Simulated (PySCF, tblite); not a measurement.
# C₂H₈Ge: infrared bands, NMR shifts and spin-spin couplings

Aim: predict the infrared bands, NMR shifts and spin-spin couplings of C₂H₈Ge (`[CH3][GeH2][CH3]`).

The runs use tblite 0.8.0 and PySCF 2.14.0, with density-fitted response routines of our own; the level of theory stands in each step. All values are computed, except where a source is named. Atoms are numbered from 0 throughout.

**Experimental background.**

From U. Herzog, Habilitationsschrift, TU Bergakademie Freiberg, 2002/2003, for a solution: 73Ge shift of Ge1 against GeMe4 -127.6 ppm.

How close the calculation comes is told below.

## (1) The molecule as given

11 atoms, charge 0, multiplicity 1; geometry from: GFN2-xTB.

Bonds of the start (Å): C0–Ge1 1.97, Ge1–C2 1.97, C0–H3 1.09, C0–H4 1.09, C0–H5 1.09, Ge1–H6 1.51, Ge1–H7 1.51, C2–H8 1.09, C2–H9 1.09, C2–H10 1.09.

## (2) Harmonic vibrations with GFN2-xTB

What the job is given:

```
{"job": {"kind": "ir", "xc": "GFN2-xTB", "basis": "xTB"}, "charge": 0, "multiplicity": 1}
C      1.552105     0.583479    -0.076943
Ge     0.102751    -0.688229     0.316480
C     -1.644867     0.042124    -0.216303
H      2.520119     0.184449     0.212082
H      1.396685     1.515723     0.460293
H      1.583084     0.808612    -1.140064
H      0.098101    -1.022623     1.784398
H      0.354243    -1.989782    -0.397007
H     -2.449389    -0.655589    -0.003516
H     -1.849986     0.967157     0.316307
H     -1.657421     0.257350    -1.281690
```

Log:

```text
mode    cm-1     km/mol
  1     118.1      0.00
  2     132.1      0.05
  3     159.4      1.16
  4     390.2     36.07
  5     563.0      0.00
  6     574.8     22.23
  7     605.2     95.20
  8     625.0     59.41
  9     802.4    241.44
 10     810.0    192.31
 11     810.3    186.77
 12     831.8      0.05
 13     861.6    107.85
 14    1332.8      3.21
 15    1333.1      5.26
 16    1462.1      0.04
 17    1463.6      0.00
 18    1466.6      0.06
 19    1469.4      0.08
 20    1945.8    314.69
 21    2000.4    575.90
 22    3012.9      6.33
 23    3013.9      6.03
 24    3016.1     69.43
 25    3017.3     29.69
 26    3025.8     25.94
 27    3027.9     25.04
```

The strongest bands and the atoms that carry them (share of the mass-weighted mode):

```
cm⁻¹  km/mol                                atoms
 605    95.2           C2 30 %, C0 29 %, Ge1 22 %
 802   241.4   H8 18 %, H6 17 %, H7 17 %, H3 15 %
 810   192.3   H3 21 %, H8 18 %, H4 12 %, H9 11 %
 810   186.8  H10 20 %, H5 20 %, H9 13 %, H4 12 %
 862   107.8                     H7 44 %, H6 44 %
1946   314.7                     H6 50 %, H7 49 %
2000   575.9                     H7 50 %, H6 49 %
3016    69.4           H10 40 %, H9 30 %, H5 14 %
```

## (3) Shielding tensors: PBE0/pcSseg-1

Settings changed since step 2:

```diff
@@ -1,2 +1,2 @@
-{"job": {"kind": "ir", "xc": "GFN2-xTB", "basis": "xTB"}, "charge": 0, "multiplicity": 1}
+{"job": {"kind": "nmr", "xc": "PBE0", "basis": "pcSseg-1"}, "charge": 0, "multiplicity": 1}
 C      1.552105     0.583479    -0.076943
```

With the program's defaults for keys left out, this is: GIAO PBE0/pcSseg-1 NMR shielding, non-relativistic, gas phase.

Log:

```text
coarse grid: 37552 points
cycle   1  E = -2157.3613668817  dE = -7.443e-01  |g| = 9.084e-01  |ddm| = 2.813e+00
cycle   2  E = -2157.3304019922  dE =  3.096e-02  |g| = 9.347e-01  |ddm| = 8.936e-01
cycle   3  E = -2157.4339977184  dE = -1.036e-01  |g| = 7.590e-02  |ddm| = 5.615e-01
cycle   4  E = -2157.4350284421  dE = -1.031e-03  |g| = 1.207e-02  |ddm| = 7.002e-02
cycle   5  E = -2157.4350706383  dE = -4.220e-05  |g| = 2.741e-03  |ddm| = 1.339e-02
cycle   6  E = -2157.4350719615  dE = -1.323e-06  |g| = 6.814e-04  |ddm| = 2.580e-03
final grid: 78432 points
cycle   7  E = -2157.4350796533  dE = -4.043e-08  |g| = 7.238e-04  |ddm| = 1.589e-03
cycle   8  E = -2157.4350796458  dE =  7.468e-09  |g| = 8.709e-04  |ddm| = 1.207e-03
cycle   9  E = -2157.4350797439  dE = -9.809e-08  |g| = 5.022e-05  |ddm| = 5.592e-04
cycle  10  E = -2157.4350797446  dE = -7.167e-10  |g| = 1.340e-06  |ddm| = 5.810e-05
converged SCF energy = -2157.4350797446

GIAO shielding tensors (ppm)
atom      isotropic    diamagn.    paramagn.     s11        s22        s33       span
  0 C      192.843     250.988     -58.145    189.189    191.748    197.591      8.402
  1 Ge    1479.111    2755.722   -1276.610   1388.868   1470.620   1577.845    188.977
  2 C      192.897     250.992     -58.096    189.254    191.799    197.638      8.384
  3 H       31.437      29.467       1.970     26.063     27.943     40.306     14.243
  4 H       31.483      30.660       0.823     26.341     28.736     39.371     13.029
  5 H       31.484      30.662       0.822     26.340     28.743     39.371     13.031
  6 H       27.825      29.719      -1.894     21.315     22.657     39.502     18.187
  7 H       27.828      29.726      -1.898     21.316     22.663     39.505     18.189
  8 H       31.442      29.470       1.973     26.066     27.944     40.317     14.252
  9 H       31.488      30.665       0.822     26.342     28.739     39.382     13.040
 10 H       31.489      30.668       0.821     26.342     28.749     39.377     13.036
```

Wall time 8 s (1 thread, shared host).

The references, computed at this level on geometries of the same kind, shield at (ppm): 1H TMS 31.72, 13C TMS 186.9, 73Ge GeMe4 1331. Their shielding less the atom's gives the shift. The references are single molecules in the gas phase. Atoms listed in one row are averaged.

```
                  atoms                               environment  σ (ppm)  δ (ppm)  measured
                 C0, C2                methyl carbon bonded to Ge    192.9     -5.9         –
                 H6, H7     hydrogen on a germanium bonded to 2 C    27.83     3.89         –
H3, H4, H5, H8, H9, H10  hydrogen on a methyl carbon bonded to Ge    31.47     0.25         –
                    Ge1              germanium bonded to 2 C, 2 H     1479     -148      -128
```

Measured data from: solution; U. Herzog, Habilitationsschrift, TU Bergakademie Freiberg, 2002/2003, against GeMe4.

The run also stored atomic charges by several schemes (e):

```
 atoms  Mulliken    IAO  Hirshfeld  ESP fit
C0, C2     -0.55  -0.68      -0.21    -0.64
   Ge1      0.34   0.66       0.35     0.73
```

Mayer bond orders: C0–Ge1 0.99, Ge1–C2 0.99.

## (4) J couplings: B3LYP/pcSseg-1+pcJ-1

Settings changed since step 3:

```diff
@@ -1,2 +1,2 @@
-{"job": {"kind": "nmr", "xc": "PBE0", "basis": "pcSseg-1"}, "charge": 0, "multiplicity": 1}
+{"job": {"kind": "j", "xc": "B3LYP", "basis": "pcJ-1"}, "charge": 0, "multiplicity": 1}
 C      1.552105     0.583479    -0.076943
```

With the program's defaults for keys left out, this is: B3LYP/pcJ-1 Ge:pcSseg-1 indirect spin-spin coupling, non-relativistic, gas phase.

Log:

```text
coarse grid: 37552 points
cycle   1  E = -2157.7891206761  dE = -7.486e-01  |g| = 9.989e-01  |ddm| = 2.528e+00
cycle   2  E = -2157.7270375451  dE =  6.208e-02  |g| = 1.102e+00  |ddm| = 1.038e+00
cycle   3  E = -2157.8821729205  dE = -1.551e-01  |g| = 9.195e-02  |ddm| = 6.835e-01
cycle   4  E = -2157.8839030859  dE = -1.730e-03  |g| = 2.472e-02  |ddm| = 9.242e-02
cycle   5  E = -2157.8840493058  dE = -1.462e-04  |g| = 4.586e-03  |ddm| = 2.114e-02
cycle   6  E = -2157.8840532321  dE = -3.926e-06  |g| = 7.936e-04  |ddm| = 4.775e-03
final grid: 78432 points
cycle   7  E = -2157.8840529596  dE = -8.296e-08  |g| = 8.121e-04  |ddm| = 2.011e-03
cycle   8  E = -2157.8840529588  dE =  7.499e-10  |g| = 1.029e-03  |ddm| = 1.567e-03
cycle   9  E = -2157.8840530908  dE = -1.320e-07  |g| = 9.130e-05  |ddm| = 6.993e-04
cycle  10  E = -2157.8840530929  dE = -2.075e-09  |g| = 4.396e-06  |ddm| = 9.522e-05
cycle  11  E = -2157.8840530929  dE = -9.550e-12  |g| = 1.878e-06  |ddm| = 5.100e-06
converged SCF energy = -2157.8840530929

Indirect spin-spin couplings (Hz)
  i      j    bonds     total        FC       PSO       DSO        SD
  0 C    2 C    2      2.737     2.911    -0.083    -0.090         -
  0 C    3 H    1    136.047   133.560     1.592     0.895         -
  0 C    4 H    1    133.672   131.132     1.630     0.909         -
  0 C    5 H    1    133.688   131.148     1.630     0.909         -
  0 C    6 H    2      7.554     8.081     0.129    -0.655         -
  0 C    7 H    2      7.517     8.044     0.129    -0.655         -
  0 C    8 H    3      6.465     6.837     0.276    -0.648         -
  0 C    9 H    3      0.106     0.182     0.043    -0.119         -
  0 C   10 H    3      0.115     0.190     0.043    -0.118         -
  2 C    3 H    3      6.457     6.829     0.276    -0.649         -
  2 C    4 H    3      0.102     0.178     0.044    -0.120         -
  2 C    5 H    3      0.113     0.188     0.043    -0.118         -
  2 C    6 H    2      7.560     8.090     0.130    -0.661         -
  2 C    7 H    2      7.554     8.081     0.129    -0.656         -
  2 C    8 H    1    136.043   133.557     1.592     0.895         -
  2 C    9 H    1    133.683   131.143     1.630     0.910         -
  2 C   10 H    1    133.623   131.081     1.631     0.910         -
  3 H    4 H    2    -13.653   -14.669     3.079    -2.063         -
  3 H    5 H    2    -13.652   -14.668     3.079    -2.063         -
  3 H    6 H    3     -0.272     0.277     0.365    -0.913         -
  3 H    7 H    3     -0.242     0.304     0.363    -0.909         -
  3 H    8 H    4      0.440     1.517     1.284    -2.361         -
  3 H    9 H    4     -1.022    -0.380     1.073    -1.715         -
  3 H   10 H    4     -1.018    -0.378     1.070    -1.711         -
  4 H    5 H    2    -13.467   -14.500     3.046    -2.012         -
  4 H    6 H    3      0.034     0.655     0.396    -1.017         -
  4 H    7 H    3      9.238    11.589     1.728    -4.078         -
  4 H    8 H    4     -1.023    -0.381     1.072    -1.714         -
  4 H   10 H    4     -0.167    -0.004     0.366    -0.529         -
  5 H    6 H    3      9.231    11.581     1.728    -4.077         -
  5 H    7 H    3      0.010     0.635     0.399    -1.024         -
  5 H    8 H    4     -1.019    -0.379     1.071    -1.711         -
  5 H    9 H    4     -0.165    -0.005     0.363    -0.523         -
  6 H    7 H    2      7.764    10.726     1.047    -4.010         -
  6 H    8 H    3     -0.285     0.274     0.370    -0.929         -
  6 H    9 H    3      0.001     0.632     0.402    -1.033         -
  6 H   10 H    3      9.233    11.592     1.728    -4.088         -
  7 H    8 H    3     -0.257     0.291     0.365    -0.913         -
  7 H    9 H    3      9.248    11.598     1.728    -4.078         -
  7 H   10 H    3      0.021     0.643     0.397    -1.019         -
  8 H    9 H    2    -13.654   -14.670     3.082    -2.066         -
  8 H   10 H    2    -13.667   -14.683     3.080    -2.063         -
  9 H   10 H    2    -13.478   -14.512     3.046    -2.012         -
```

Run time: 16 s. Hardware: 1 thread, shared host.

A choice of the couplings up to four bonds, sorted by the number of bonds, with means over like pairs; isotopes 13C, 1H:

```
 pair  bonds  J (Hz)  Fermi contact (Hz)
C0–H3      1   134.5               131.9
H3–H4      2   -13.6               -14.6
H6–H7      2     7.8                10.7
C0–H6      2     7.5                 8.1
C0–C2      2     2.7                 2.9
H3–H6      3     3.0                 4.2
C0–H8      3     2.2                 2.4
```

The spin-dipole term was not solved, so all couplings lack that part.

The response was solved for the nuclei of C, H alone, so couplings that need other nuclei can be missing.

Quadrupole couplings from the field gradients of the same density:

```
atom  isotope  eQq/h (MHz)     η
 Ge1     73Ge       -6.654  0.67
```

Shifts (PBE0/pcSseg-1, unscaled) and these couplings together give the proton spectrum at 600 MHz below.

1H NMR δ 3.89 (sept, J = 3.0 Hz, 2H), 0.25 (t, J = 3.0 Hz, 6H). The letters are first-order; like nuclei with unlike couplings give more lines.

## (5) Summary of results

| quantity | value |
| --- | --- |
| strongest single infrared mode (GFN2-xTB) | 2000 cm⁻¹, 576 km/mol |
| zero-point energy (GFN2-xTB) | 54.1 kcal/mol |
| 13C shifts against TMS (PBE0/pcSseg-1, means over atoms taken as alike) | -5.9 ppm |
| 1H shifts against TMS (PBE0/pcSseg-1, means over atoms taken as alike) | 3.89, 0.25 ppm |
| 73Ge shifts against GeMe4 (PBE0/pcSseg-1) | -148 ppm |
| measured, and computed on the same scale | Ge1 δ -128, -148 ppm |
| largest coupling of the table (B3LYP/pcSseg-1+pcJ-1) | 1J(C,H) C0–H3, 134.5 Hz |

In words: No mode is imaginary among the 27: a minimum at this level. The strongest single mode, at 2000 cm⁻¹, moves mainly H7 and H6. GFN2-xTB is a fitted tight-binding method: band positions and strengths are rough. Its intensities can rank the bands wrongly. At PBE0/pcSseg-1: The widest tensor belongs to Ge1: span 189 ppm, with a paramagnetic part of -1277 ppm. The one measured 73Ge shift is missed by -21 ppm (computed less measured, unscaled). Vibration, temperature and solvent are missing from the calculation, and it holds one conformer, so part of the miss against the measured shifts is not the functional's. Of the pairs tabulated at B3LYP/pcSseg-1+pcJ-1, C0–H3 (mean over like pairs) couples most strongly (134.5 Hz; Fermi contact 131.9 Hz). Spin-orbit coupling is left out, which matters for shieldings and couplings at and beside the heavy atoms.
